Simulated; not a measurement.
# Si₃H₆F₂: single points with varied inputs, part 2 of 2

Gaussian basis; the settings change from run to run.

## (7) HSE06/def2-mTZVPP

This run has D4 dispersion.

Contents of in.yaml:

```yaml
crystal:
  periodic: [false, false, false]
  atoms:
    - {symbol: F, position_ang: [0.648489, -0.825441, 1.979703]}
    - {symbol: Si, position_ang: [0.419984, -0.657505, 0.404278]}
    - {symbol: F, position_ang: [1.105874, -1.930357, -0.282594]}
    - {symbol: Si, position_ang: [-1.889703, -0.739388, -0.022888]}
    - {symbol: Si, position_ang: [1.556920, 1.272112, -0.308308]}
    - {symbol: H, position_ang: [-2.546400, 0.413079, 0.649192]}
    - {symbol: H, position_ang: [-2.113674, -0.634193, -1.489138]}
    - {symbol: H, position_ang: [-2.470822, -2.010559, 0.482098]}
    - {symbol: H, position_ang: [0.962316, 2.458499, 0.362544]}
    - {symbol: H, position_ang: [3.002420, 1.181176, 0.024626]}
    - {symbol: H, position_ang: [1.389999, 1.415576, -1.778915]}
basis:
  gaussian: {orbitals: def2-mTZVPP}
hamiltonian: {xc: {name: HSE06}, dispersion: d4}
output: {forces: true}
```

On the command line:

```
> dft run in.yaml --threads 4 --pin off --events-out ev --progress --plain --max-ram 10444MiB
```

The log of the run, shortened:

```text
Functional definition: HSE06
  name "HSE06"
  cite "Heyd, Scuseria & Ernzerhof, J. Chem. Phys. 118, 8207 (2003) doi:10.1063/1.1564060"
  cite "Krukau, Vydrov, Izmaylov & Scuseria, J. Chem. Phys. 125, 224106 (2006) doi:10.1063/1.2404663"
  cite "Heyd & Scuseria, J. Chem. Phys. 120, 7274 (2004) doi:10.1063/1.1668634"
  cite "Ernzerhof & Perdew, J. Chem. Phys. 109, 3313 (1998) doi:10.1063/1.476928"
  cite "Perdew, Burke & Ernzerhof, Phys. Rev. Lett. 77, 3865 (1996) doi:10.1103/PhysRevLett.77.3865"
  parent pbe
[...]
  # The whole range is PBE's own exchange, as in plane waves. The composition of these papers is wPBEh.
[...]
1464 factors; integrals over basis functions are off by at most 1.7e-3 eV
138 factors; integrals over basis functions are off by at most 4.6e-7 eV
[...]
Atom 1 at     0.419984    -0.657505     0.404278 Å, force    -0.146823     0.231207    -0.142648 eV/Å
Atom 2 at     1.105874    -1.930357    -0.282594 Å, force     0.118695    -0.217050    -0.096508 eV/Å
Atom 3 at    -1.889703    -0.739388    -0.022888 Å, force    -0.034447     0.003074    -0.008473 eV/Å
Atom 4 at     1.556920     1.272112    -0.308308 Å, force     0.012962     0.030776    -0.012398 eV/Å
Atom 5 at    -2.546400     0.413079     0.649192 Å, force     0.001033    -0.008174    -0.004416 eV/Å
Atom 6 at    -2.113674    -0.634193    -1.489138 Å, force    -0.001747    -0.001524     0.009103 eV/Å
Atom 7 at    -2.470822    -2.010559     0.482098 Å, force     0.001518     0.007537    -0.003398 eV/Å
Atom 8 at     0.962316     2.458499     0.362544 Å, force     0.005987    -0.005243    -0.004936 eV/Å
Atom 9 at     3.002420     1.181176     0.024626 Å, force    -0.007712     0.002188    -0.002521 eV/Å
Atom 10 at     1.389999     1.415576    -1.778915 Å, force     0.003391     0.001324     0.008627 eV/Å
Dipole moment:    -0.166197     0.261898    -0.161499 e Å
```

Wall time 2.6 s (4 threads of AMD EPYC 7B13, shared host); peak memory 0.46 GiB.

Largest force 0.309 eV/Å, dipole 1.68 D.

## (8) B97M-V/cc-pVTZ-DK

Options: charge +1, multiplicity 2.

Edit in.yaml of step 7 so:

```diff
@@ -15,4 +15,6 @@
 basis:
-  gaussian: {orbitals: def2-mTZVPP}
-hamiltonian: {xc: {name: HSE06}, dispersion: d4}
+  gaussian: {orbitals: cc-pVTZ-DK}
+total_charge: 1
+magnetization: {spin_polarized: true, initial_magnetization: 1}
+hamiltonian: {xc: {name: B97M-V}}
 output: {forces: true}
```

Same command.

The log of the run, shortened:

```text
Functional definition: B97M-V
  name "B97M-V"
  cite "Mardirossian & Head-Gordon, J. Chem. Phys. 142, 074111 (2015) doi:10.1063/1.4907719"
  cite "Becke, J. Chem. Phys. 107, 8554 (1997) doi:10.1063/1.475007"
  cite "Vydrov & Van Voorhis, J. Chem. Phys. 133, 244103 (2010) doi:10.1063/1.3521275"
  # Of w^i u^j: cxij and so on, Table III.
[...]
  gx(w, u) = cx00 + cx01*u + cx02*u^2 + (cx10 + cx11*u)*w
  gss(w, u) = css00 + css02*u^2 + css10*w + (css32*w^3 + css42*w^4)*u^2
  gos(w, u) = cos00 + cos01*u + cos03*u^3 + cos10*w + cos32*w^3*u^2
[...]
      + integral(e_c_pw_mod_opposite_spin*gos(b97_w_opposite, b97_u_opposite)) + vv10(b, c)
1459 factors; their error is unknown
[...]
mean field -29206.62827310 eV, -1073.3237920727 hartree, gradient 4.6e-5 eV, S^2 0.752715; 3 other end points of the search recorded, 0 dependent functions left out
[...]
Atom 1 at     0.419984    -0.657505     0.404278 Å, force     1.489634    -2.347113     1.447626 eV/Å
Atom 2 at     1.105874    -1.930357    -0.282594 Å, force    -0.558523     0.990027     0.232269 eV/Å
Atom 3 at    -1.889703    -0.739388    -0.022888 Å, force    -2.319475     0.287744    -0.609817 eV/Å
Atom 4 at     1.556920     1.272112    -0.308308 Å, force     0.798915     2.107843    -0.867899 eV/Å
Atom 5 at    -2.546400     0.413079     0.649192 Å, force     0.463818     0.037846     0.108665 eV/Å
Atom 6 at    -2.113674    -0.634193    -1.489138 Å, force     0.474548     0.012460     0.056507 eV/Å
Atom 7 at    -2.470822    -2.010559     0.482098 Å, force     0.581785    -0.119447     0.176265 eV/Å
Atom 8 at     0.962316     2.458499     0.362544 Å, force    -0.244323    -0.375408     0.167474 eV/Å
Atom 9 at     3.002420     1.181176     0.024626 Å, force    -0.156489    -0.550652     0.236905 eV/Å
Atom 10 at     1.389999     1.415576    -1.778915 Å, force    -0.233367    -0.400594     0.115231 eV/Å
Dipole moment:    -0.335814     0.529124    -0.326325 e Å
```

Wall time 17 s (4 threads of AMD EPYC 7B13, shared host); peak memory 0.73 GiB.

Largest force 3.134 eV/Å, ⟨S²⟩ 0.753.

## (9) r2SCAN50/def2-mTZVP

Options: atoms shaken by 0.15 Å, D3(BJ) dispersion, relativity set to scalar, high accuracy.

Contents of in.yaml:

```yaml
crystal:
  periodic: [false, false, false]
  atoms:
    - {symbol: F, position_ang: [0.471138, -0.998749, 2.010660]}
    - {symbol: Si, position_ang: [0.409913, -0.562497, 0.538435]}
    - {symbol: F, position_ang: [1.342373, -1.749320, -0.230993]}
    - {symbol: Si, position_ang: [-1.835872, -0.547221, 0.043216]}
    - {symbol: Si, position_ang: [1.460465, 1.421230, -0.474621]}
    - {symbol: H, position_ang: [-2.545351, 0.557122, 0.905522]}
    - {symbol: H, position_ang: [-2.228525, -0.793727, -1.656948]}
    - {symbol: H, position_ang: [-2.614415, -2.141900, 0.741875]}
    - {symbol: H, position_ang: [0.837387, 2.703158, 0.221999]}
    - {symbol: H, position_ang: [2.884485, 1.448914, 0.245222]}
    - {symbol: H, position_ang: [1.439505, 1.577660, -1.934061]}
basis:
  gaussian: {orbitals: def2-mTZVP}
hamiltonian: {xc: {name: r2SCAN50}, dispersion: d3bj, pseudopotentials: {relativity: scalar}}
accuracy: high
```

Launched as before.

The log of the run, shortened:

```text
Warning: the engine holds no damping parameters fitted to this dispersion correction and functional, so the run takes those fitted to r2scan50 beside the three-body term, which d3bj leaves out (hamiltonian.dispersion, under Limitations)
Functional definition: r2SCAN50
  name "r2SCAN50"
  cite "Bursch, Neugebauer, Ehlert & Grimme, J. Chem. Phys. 156, 134105 (2022) doi:10.1063/5.0086040"
  cite "Furness, Kaplan, Ning, Perdew & Sun, J. Phys. Chem. Lett. 11, 8208 (2020) doi:10.1021/acs.jpclett.0c02405"
  cite "Furness, Kaplan, Ning, Perdew & Sun, J. Phys. Chem. Lett. 11, 9248 (2020) doi:10.1021/acs.jpclett.0c03077"
  parent r2scan
[...]
2458 factors; integrals over basis functions are off by at most 8.7e-9 eV
[...]
mean field -29209.62965775 eV, -1073.4340909244 hartree, gradient 3.3e-8 eV, S^2 0.000000; 0 other end points of the search recorded, 0 dependent functions left out
reference -29209.62965847 eV, -1073.4340909506 hartree; 33, 33 occupied and 89, 89 virtual orbitals, 2458 factors
Total energy: -29209.74240606 eV, -1073.4382343484 hartree
Relativity: scalar
```

Run time: 7 s. Hardware: 4 threads of AMD EPYC 7B13, shared host; peak memory 0.64 GiB.

## (10) HSE06/aug-cc-pVDZ

Options: a point charge of 2.00 e beside it, high accuracy.

Contents of in.yaml:

```yaml
crystal:
  periodic: [false, false, false]
  atoms:
    - {symbol: F, position_ang: [0.648489, -0.825441, 1.979703]}
    - {symbol: Si, position_ang: [0.419984, -0.657505, 0.404278]}
    - {symbol: F, position_ang: [1.105874, -1.930357, -0.282594]}
    - {symbol: Si, position_ang: [-1.889703, -0.739388, -0.022888]}
    - {symbol: Si, position_ang: [1.556920, 1.272112, -0.308308]}
    - {symbol: H, position_ang: [-2.546400, 0.413079, 0.649192]}
    - {symbol: H, position_ang: [-2.113674, -0.634193, -1.489138]}
    - {symbol: H, position_ang: [-2.470822, -2.010559, 0.482098]}
    - {symbol: H, position_ang: [0.962316, 2.458499, 0.362544]}
    - {symbol: H, position_ang: [3.002420, 1.181176, 0.024626]}
    - {symbol: H, position_ang: [1.389999, 1.415576, -1.778915]}
basis:
  gaussian: {orbitals: aug-cc-pVDZ, point_charges: [{charge: 2.00, position_ang: [5.816, 0.239, -0.289]}]}
hamiltonian: {xc: {name: HSE06}}
accuracy: high
```

The command is unchanged.

The log of the run, shortened:

```text
Functional definition: HSE06
  name "HSE06"
  cite "Heyd, Scuseria & Ernzerhof, J. Chem. Phys. 118, 8207 (2003) doi:10.1063/1.1564060"
  cite "Krukau, Vydrov, Izmaylov & Scuseria, J. Chem. Phys. 125, 224106 (2006) doi:10.1063/1.2404663"
  cite "Heyd & Scuseria, J. Chem. Phys. 120, 7274 (2004) doi:10.1063/1.1668634"
  cite "Ernzerhof & Perdew, J. Chem. Phys. 109, 3313 (1998) doi:10.1063/1.476928"
  cite "Perdew, Burke & Ernzerhof, Phys. Rev. Lett. 77, 3865 (1996) doi:10.1103/PhysRevLett.77.3865"
  parent pbe
[...]
  # The whole range is PBE's own exchange, as in plane waves. The composition of these papers is wPBEh.
[...]
3665 factors; integrals over basis functions are off by at most 3.8e-9 eV
196 factors; integrals over basis functions are off by at most 1.9e-9 eV
[...]
mean field -29153.53176760 eV, -1071.3725314858 hartree, gradient 2.2e-8 eV, S^2 0.000000; 1 other end points of the search recorded, 0 dependent functions left out
reference -29153.53177416 eV, -1071.3725317269 hartree; 33, 33 occupied and 148, 148 virtual orbitals, 3665 factors
Total energy: -29153.53177416 eV, -1071.3725317269 hartree
```

Run time: 17 s. Hardware: 4 threads of AMD EPYC 7B13, shared host; peak memory 1.2 GiB.

## (11) All runs side by side

```csv
level,charge,multiplicity,geometry,functions,energy (eV),time
PBEsol/6-31++G**,1,2,shaken,143,-29078.829,3.5 s
wB97M-V/pcseg-2,0,1,"relaxed, point charge",246,-29167.411,6.5 s
SPW92/cc-pVDZ,0,1,relaxed,112,-29035.879,0.65 s
PBEsol/6-31++G**,1,2,scaled,143,-29071.306,5.5 s
HF/def2-TZVPD,0,1,relaxed,263,-29100.369,1.7 s
HSE06/def2-mTZVPP,0,1,relaxed,159,-29154.467,2.6 s
B97M-V/cc-pVTZ-DK,1,2,relaxed,246,-29206.628,17 s
r2SCAN50/def2-mTZVP,0,1,shaken,122,-29209.742,7 s
HSE06/aug-cc-pVDZ,0,1,"relaxed, point charge",181,-29153.532,17 s
```

## (12) Results

This closing draws on all 2 parts.

```
                                         quantity                    value
                                             runs                        9
                                         quickest    SPW92/cc-pVDZ, 0.65 s
                                          slowest  HSE06/aug-cc-pVDZ, 17 s
spread of total energies, same state and geometry                 118.6 eV
                  dipole, same state and geometry           1.45 to 1.68 D
```

In words: HSE06/aug-cc-pVDZ took 26 times as long as SPW92/cc-pVDZ. The jobs differ in tasks and options as well as level. The totals spread over 119 eV; they can't be compared across methods or bases. At the PBE0-D4/def2-TZVP geometry and in the same state, runs without warnings or point charges leave forces up to 2.10 eV/Å (SPW92/cc-pVDZ).
